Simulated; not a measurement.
# CoNi2Se4: densities and their differences, part 3 of 3

For CoNi2Se4 at its listed geometry, this session asks how the density differs from that of free atoms, which states sit where, how compression changes the bonding charge, how the density follows a moved atom and where an added electron goes.

DFT PBEsol, scalar-relativistic, plane waves, PAW.

### Step 7. Adding 0.1 electron a cell

A uniform background keeps the cell neutral, and the atoms stay fixed.

File input.yaml:

```yaml
crystal:
  lattice:
    - [0.0, 3.63152, 0.0]
    - [-3.092073, 0.0, 5.3331]
    - [5.995413, -1.81576, 0.0]
  atoms:
    - { symbol: Co, position: [0.259914, 0.27858, 0.519828] }
    - { symbol: Ni, position: [0.997999, 0.002441, 0.995998] }
    - { symbol: Ni, position: [0.740306, 0.722271, 0.480612] }
    - { symbol: Se, position: [0.12335, 0.453767, 0.2467] }
    - { symbol: Se, position: [0.877768, 0.535972, 0.755536] }
    - { symbol: Se, position: [0.364215, 0.026265, 0.72843] }
    - { symbol: Se, position: [0.636448, 0.980705, 0.272896] }
total_charge: -0.1
basis:
  ecutwfc: 420
  fft_grid_basis: typed
kpoints:
  mp_grid: { grid: [8, 6, 8] }
hamiltonian:
  xc: pbesol
scf:
  occupations: { method: gaussian, width: 0.05 }
output:
  forces: true
  stress: true
  eigenvalues: true
  bader: true
  write_density: true
  volumetric_format: npy
```

On the command line:

```console
dft run input.yaml --threads 2 --pin off --max-ram 4096MiB --backend cpu --events-out ev --progress --plain --runs-dir out
```

Standard output:

```text
Warning: RAYON_NUM_THREADS=2 ignored (pool sized by the plan → 2); use --threads N
Engine: dft, aarch64-unknown-linux-gnu
Pseudopotentials: kind: paw
Pseudopotential: Co, paw, valence charge 17, recommended cutoff 420 eV (normal), Co.paw
Pseudopotential: Ni, paw, valence charge 18, recommended cutoff 420 eV (normal), Ni.paw
Pseudopotential: Se, paw, valence charge 16, recommended cutoff 420 eV (normal), Se.paw
Functional definition: PBEsol
  exchange = pbesol_x
  correlation = pbesol_c
Crystal: 7 atoms, lattice volume = 116.115 Å³
Basis set: ecut = 420 eV, 2275 PW (Γ), exchange–correlation on 50×90×90 points (8 copies of the dense FFT grid, shifted against one another)
Bands: 71, of which v1, the nominal top of the filled ones, is band 59 counted from 1 (58 counted from 0)
Symmetry: 2 space group operations
Space group: Cm (ITA 8), of the structure as read, at distance tolerance 4.9e-5 Å
k-points: 114 of 384 (time reversal used)
Non-local potential: Co, projectors of the file, l = 0: 3, l = 1: 2, l = 2: 3, l = 3: 1
Non-local potential: Ni, projectors of the file, l = 0: 3, l = 1: 2, l = 2: 3, l = 3: 1
Non-local potential: Se, projectors of the file, l = 0: 2, l = 1: 2, l = 2: 3, l = 3: 1
PAW form: soft (Blöchl's): semilocal exchange-correlation on the pseudo side does not see the compensation charge
PAW frozen core: Co, regenerated for the run's functional, and the local potential with it (the file was generated under x = pbe(κ = 0.804, μ = 0.2195149727645171), c = pbe(β = 0.06672455060314922))
PAW frozen core: Ni, regenerated for the run's functional, and the local potential with it (the file was generated under x = pbe(κ = 0.804, μ = 0.2195149727645171), c = pbe(β = 0.06672455060314922))
PAW frozen core: Se, regenerated for the run's functional, and the local potential with it (the file was generated under x = pbe(κ = 0.804, μ = 0.2195149727645171), c = pbe(β = 0.06672455060314922))
PAW one-centre angular grid: Co, 590 points (default); XC on 64 Gauss nodes
PAW one-centre angular grid: Ni, 590 points (default); XC on 64 Gauss nodes
PAW one-centre angular grid: Se, 590 points (default); XC on 64 Gauss nodes
Initial density: superposition of atomic densities (neutral atoms scaled as one to the charged cell's electrons: chi_scale 0, normalization atom), corrected by the library's trained network
Initial wavefunctions: pseudopotential atomic-orbital guess
Functional: x = pbesol(κ = 0.804, μ = 0.12345679012345678), c = pbesol(β = 0.046)
SCF iter   1: F=—  HF=-38400.837228 eV  |F-HF|=—  |Δ(HF+E_count)|=         —  Δρ=2.90e-2  dr2=6.43e-1  ethr=1.77e-3  ⟨swp⟩=5.8  Hψ=28501  notcnv=0  defer=20
preconditioner: auto → LDOS  [metal: Δε(μ)=0.004 eV  Ē_g=9.026 eV  σ=0.050 eV  W_gap=0.04  n_scr=38 (ndim 8)  ℏωp=25.1 eV  f_vac=0.034  D(μ)=4.99/eV (n_scr^D=46)  β→1.0]
SCF iter   2: F=—  HF=-38400.832766 eV  |F-HF|=—  |Δ(HF+E_count)|=   4.46e-3  Δρ=2.46e-2  dr2=3.58e-1  ethr=5.49e-4  ⟨swp⟩=3.0  Hψ=17149  notcnv=0  defer=883
SCF iter   3: F=—  HF=-38400.759127 eV  |F-HF|=—  |Δ(HF+E_count)|=   7.36e-2  Δρ=2.73e-3  dr2=7.72e-3  ethr=3.06e-4  ⟨swp⟩=3.0  Hψ=10279  notcnv=0  defer=883
SCF iter   4: F=—  HF=-38400.758775 eV  |F-HF|=—  |Δ(HF+E_count)|=   3.51e-4  Δρ=1.11e-3  dr2=1.77e-3  ethr=6.60e-6  ⟨swp⟩=2.0  Hψ=13718  notcnv=0  defer=883
SCF iter   5: F=—  HF=-38400.758648 eV  |F-HF|=—  |Δ(HF+E_count)|=   1.27e-4  Δρ=5.73e-4  dr2=4.24e-4  ethr=1.51e-6  ⟨swp⟩=2.0  Hψ=9931  notcnv=0  defer=883
SCF iter   6: F=—  HF=-38400.758629 eV  |F-HF|=—  |Δ(HF+E_count)|=   1.86e-5  Δρ=2.28e-4  dr2=4.70e-5  ethr=3.62e-7  ⟨swp⟩=2.0  Hψ=10386  notcnv=0  defer=883
SCF iter   7: F=—  HF=-38400.758614 eV  |F-HF|=—  |Δ(HF+E_count)|=   1.51e-5  Δρ=6.60e-5  dr2=2.82e-6  ethr=4.01e-8  ⟨swp⟩=2.0  Hψ=12812  notcnv=0  defer=883
SCF iter   8: F=—  HF=-38400.758615 eV  |F-HF|=—  |Δ(HF+E_count)|=   2.16e-7  Δρ=2.40e-5  dr2=2.82e-7  ethr=2.40e-9  ⟨swp⟩=2.0  Hψ=11711  notcnv=0  defer=883
SCF iter   9: F=-38400.758615 eV  HF=-38400.758615 eV  |F-HF|=1.82e-8  |Δ(HF+E_count)|=   1.07e-7  Δρ=8.59e-6  dr2=4.11e-8  ethr=8.54e-11  ⟨swp⟩=8.7  Hψ=34628  notcnv=0
SCF 1 converged in 9 iterations: F = -38400.758615 eV  dr2 = 4.11e-8
SCF converged after 9 iterations
Free energy (F): -38400.758615 eV
Harris-Foulkes:  -38400.758615 eV  (|F-HF|=1.82e-8)
Internal energy: -38400.752335 eV  (E = F + TS)
E sigma→0 (E₀):  -38400.755475 eV
Entropy (-TS):   -0.006279 eV (-0.897 meV/atom)
Fermi energy:    12.912604 eV
--- Per-component energies (eV) ---
  E_band       = -2374.507205
  E_kinetic    = 1496.339667
  E_local      = -20920.511202  (includes V_loc(G=0)·N_el)
  E_nonlocal   = -620.690030
  E_hartree    = 9587.955470
  E_xc         = -739.750522
  E_vxc        = -815.390695  (∫ρ·V_xc dr)
  E_paw        = -12159.023947  (= ΣΔE_a)
  E_vpaw       = -690.166853  (= ΣTr[D̂ρ^β])
  E_aug_tail   = -0.001290  (compensation charges beyond the density's cutoff)
  E_ewald      = -15049.687280
  E_core_change = 4.616799  (= ΣΔE_core)
  E_smearing   = -0.006279  (= −TS)
  E_closure    = 0.000000  (closes the sum)
  E_deformation_potential = -1.926278  (in the stress; not in F)
  Σ components = -38400.758615   (vs F -38400.758615, Δ=0.00e0)
--- Forces (eV/Å), atoms counted from 1 ---
  atom   1  Co    -0.10741033    -0.00000000     0.03098083
  atom   2  Ni    -0.03071169     0.00000000     0.02569700
  atom   3  Ni     0.08450345     0.00000000    -0.01563239
  atom   4  Se     0.21282820     0.00000000     0.02849673
  atom   5  Se    -0.19282765     0.00000000    -0.07350575
  atom   6  Se    -0.03862193     0.00000000    -0.07367845
  atom   7  Se     0.07227604     0.00000000     0.07764082
  max |Σ_I F_I| component: 3.61e-5 eV/Å
--- Stress (GPa, compression-positive) ---
       -5.065771      -0.000000      -0.059674
       -0.000000      -5.142506       0.000000
       -0.059675       0.000000      -4.906196
  P = ⅓ Tr σ = -5.0382 GPa (-50.382 kbar)
--- Band table (eV; the first three rows and the last of 114) ---
  k-point 0: bands = ["-90.1976", "-89.9841", "-81.5580", "-50.7835", "-50.7638", "-50.7262", "-50.6608", "-50.5187", "-50.4755", "-45.0341", "-45.0075", "-44.9965", "-35.5637", "-35.5625", "-35.5305", "-35.5276", "-35.5166", "-35.5111", "-35.5103", "-35.4920", "-35.4826", "-35.4810", "-35.4760", "-35.4724", "-35.4651", "-35.4461", "-35.4441", "-35.4424", "-35.4392", "-35.4158", "-35.4066", "-35.3990", "-2.6756", "-0.5509", "-0.4183", "-0.0634", "5.7392", "6.0035", "6.6965", "8.5306", "8.6000", "9.0147", "9.4672", "9.5853", "9.8265", "10.5647", "10.8441", "10.8664", "11.0343", "11.1183", "11.2156", "11.5510", "11.5826", "11.9729", "12.1493", "12.4066", "12.6191", "12.9112", "13.3527", "13.4933", "14.0240", "14.5800", "14.6182", "16.7447", "16.9620", "17.1983", "18.0716", "20.0127", "20.0880", "20.2647", "20.4343"]
  k-point 1: bands = ["-90.1976", "-89.9841", "-81.5580", "-50.7835", "-50.7638", "-50.7262", "-50.6608", "-50.5187", "-50.4755", "-45.0341", "-45.0075", "-44.9965", "-35.5637", "-35.5625", "-35.5305", "-35.5276", "-35.5166", "-35.5111", "-35.5103", "-35.4920", "-35.4826", "-35.4810", "-35.4760", "-35.4724", "-35.4651", "-35.4461", "-35.4441", "-35.4424", "-35.4392", "-35.4158", "-35.4066", "-35.3990", "-2.6136", "-0.5937", "-0.3933", "-0.2149", "5.8919", "6.1046", "6.8930", "8.5660", "8.6352", "9.0259", "9.4501", "9.4844", "9.8017", "10.4982", "10.8262", "10.8366", "10.9626", "11.0436", "11.2185", "11.5133", "11.5654", "11.7211", "12.1445", "12.5195", "12.5393", "12.9424", "13.1611", "13.6528", "13.9571", "14.6174", "14.6342", "16.5473", "16.9667", "17.4956", "18.2191", "20.0122", "20.0878", "20.5741", "20.7331"]
  k-point 2: bands = ["-90.1976", "-89.9841", "-81.5580", "-50.7835", "-50.7638", "-50.7262", "-50.6608", "-50.5186", "-50.4755", "-45.0341", "-45.0075", "-44.9965", "-35.5637", "-35.5625", "-35.5305", "-35.5275", "-35.5166", "-35.5111", "-35.5103", "-35.4920", "-35.4826", "-35.4810", "-35.4760", "-35.4724", "-35.4651", "-35.4462", "-35.4441", "-35.4425", "-35.4392", "-35.4158", "-35.4066", "-35.3990", "-2.4334", "-0.6940", "-0.5647", "-0.3613", "6.0273", "6.6747", "7.4074", "8.6632", "8.7285", "9.0537", "9.2702", "9.4090", "9.6298", "10.3274", "10.5747", "10.7129", "10.9173", "10.9305", "11.1830", "11.3482", "11.5273", "11.6493", "11.7139", "12.3185", "12.4667", "12.8933", "13.2131", "13.8427", "14.0376", "14.6467", "14.6575", "16.5741", "17.3198", "17.6308", "18.5753", "19.8338", "20.0902", "20.6715", "20.7053"]
  k-point 113: bands = ["-90.1976", "-89.9841", "-81.5580", "-50.7834", "-50.7649", "-50.7261", "-50.6607", "-50.5197", "-50.4754", "-45.0339", "-45.0096", "-44.9964", "-35.5639", "-35.5616", "-35.5308", "-35.5275", "-35.5165", "-35.5105", "-35.5102", "-35.4918", "-35.4824", "-35.4812", "-35.4762", "-35.4727", "-35.4646", "-35.4461", "-35.4442", "-35.4416", "-35.4393", "-35.4161", "-35.4069", "-35.3980", "-0.8032", "-0.7813", "-0.3970", "-0.3038", "5.6870", "6.1119", "7.1620", "7.2437", "8.8402", "9.0109", "9.1769", "9.1829", "9.3824", "9.4879", "10.0162", "10.1158", "10.6033", "10.8873", "11.1072", "11.2560", "11.3929", "11.5748", "11.6552", "11.8149", "11.8733", "12.2403", "12.5596", "13.6694", "14.1061", "14.1500", "14.5686", "16.4692", "16.9534", "17.7206", "18.1588", "20.5363", "20.7159", "21.0049", "21.4548"]
--- Bader charges: 7 sites ---
  site symbol  charge [e]  shift [e]
     0     Co      0.3843     0.0103
     1     Ni      0.3206     0.0050
     2     Ni      0.3324     0.0046
     3     Se     -0.2492     0.0039
     4     Se     -0.2687     0.0053
     5     Se     -0.3028     0.0050
     6     Se     -0.3166     0.0056
  estimated error of the sums over rays = 5.1e-4 e
```

Run time: 84 s. Hardware: 2 threads of Arm Neoverse V1, shared host; peak memory 0.88 GiB.

Change of density for each electron added.

Density after less before, for each carrier, in a lattice plane of the grid's cell (edges 3.63 and 6.26 Å, at 0.002 of the third edge), which holds Ni and Se.

Ten even steps from ' ' (-23.91 × 10⁻³ per Å³) to '@' (104.05 × 10⁻³ per Å³):
```
####--::::::::::::::::--++##
::--::::::::::::::::::--==::
::::::::::------::::::::::::
::::::::--------::::::::::::
::::::::::  ..::::::::::::::
::::--::..  ..--::::::::::::
::::----::::----::::::::::::
::::::--------::::::::::::::
::::::::::::::::::::::::::::
::::::::::::::::::::::::::::
::::::::::::::::::::----::::
::::::::::::::::----------::
::::::::::::::----::::----::
::::::::::::--::..  ..::--::
::::::::::::::::..  ::::::::
::::::::::::::--::::--::::::
::::::::::::::------::::::::
::..--::::::::::::::::::::--
++****--::::::::::::::::--##
@@**..::::::::::::::::::..**
```
Columns run along the first of these edges and rows up along the second, over one cell in 14 and 20 even steps from the bottom left corner. Atoms in the plane (fractional): Ni at (1.00, 1.00), Se at (0.36, 0.73), Se at (0.64, 0.27).

*Where does the doped charge go?*

In space (atomic cells sized by Bader volumes, not orbital character) the change of density that the added electron brings, screening included, divides as Se about 75 %, Ni about 20 % and Co about 10 %; this need not match the band edge's orbital character.
Outside the cores it is densest at the edge of the Se core regions.
There is almost no counter-flow of charge.

### Step 8. Outcome

What follows sums up all 3 parts.

| quantity | value |
| --- | --- |
| gap on the mesh | none (metal) |
| pressure | -5.1 GPa |
| Bader charges | Co +0.39, Ni +0.33 to +0.34, Se -0.30 to -0.23 e |
| the states at the Fermi level | Se 4p (40 %), Ni 3d (35 %) and Co 3d (20 %) |
| at 90 % volume | 9.3 GPa, gap none (metal), Bader Co +0.33, Ni +0.29 to +0.30, Se -0.27 to -0.19 e |
| stiffness against the shift of Ni2 | 3.0 eV/Å² |

**Reading.** Co–Se (2.36 Å): Δρ is +0.1 e/Å³ at the midpoint, where it peaks: covalent bond charge. Ni–Se (2.38 Å): Δρ is +0.09 e/Å³ at the midpoint, where it peaks: charge gathers in the bond, as in covalent bonding. Co–Se goes from 2.36 to 2.28 Å with the volume, and the deformation density at its midpoint from +0.1 to +0.11 e/Å³. In space (atomic cells sized by Bader volumes, not orbital character) the change of density that the added electron brings, screening included, divides as Se about 75 %, Ni about 20 % and Co about 10 %; this need not match the band edge's orbital character. The final runs have no spin polarisation, so no magnetic state was tried and one may lie lower.
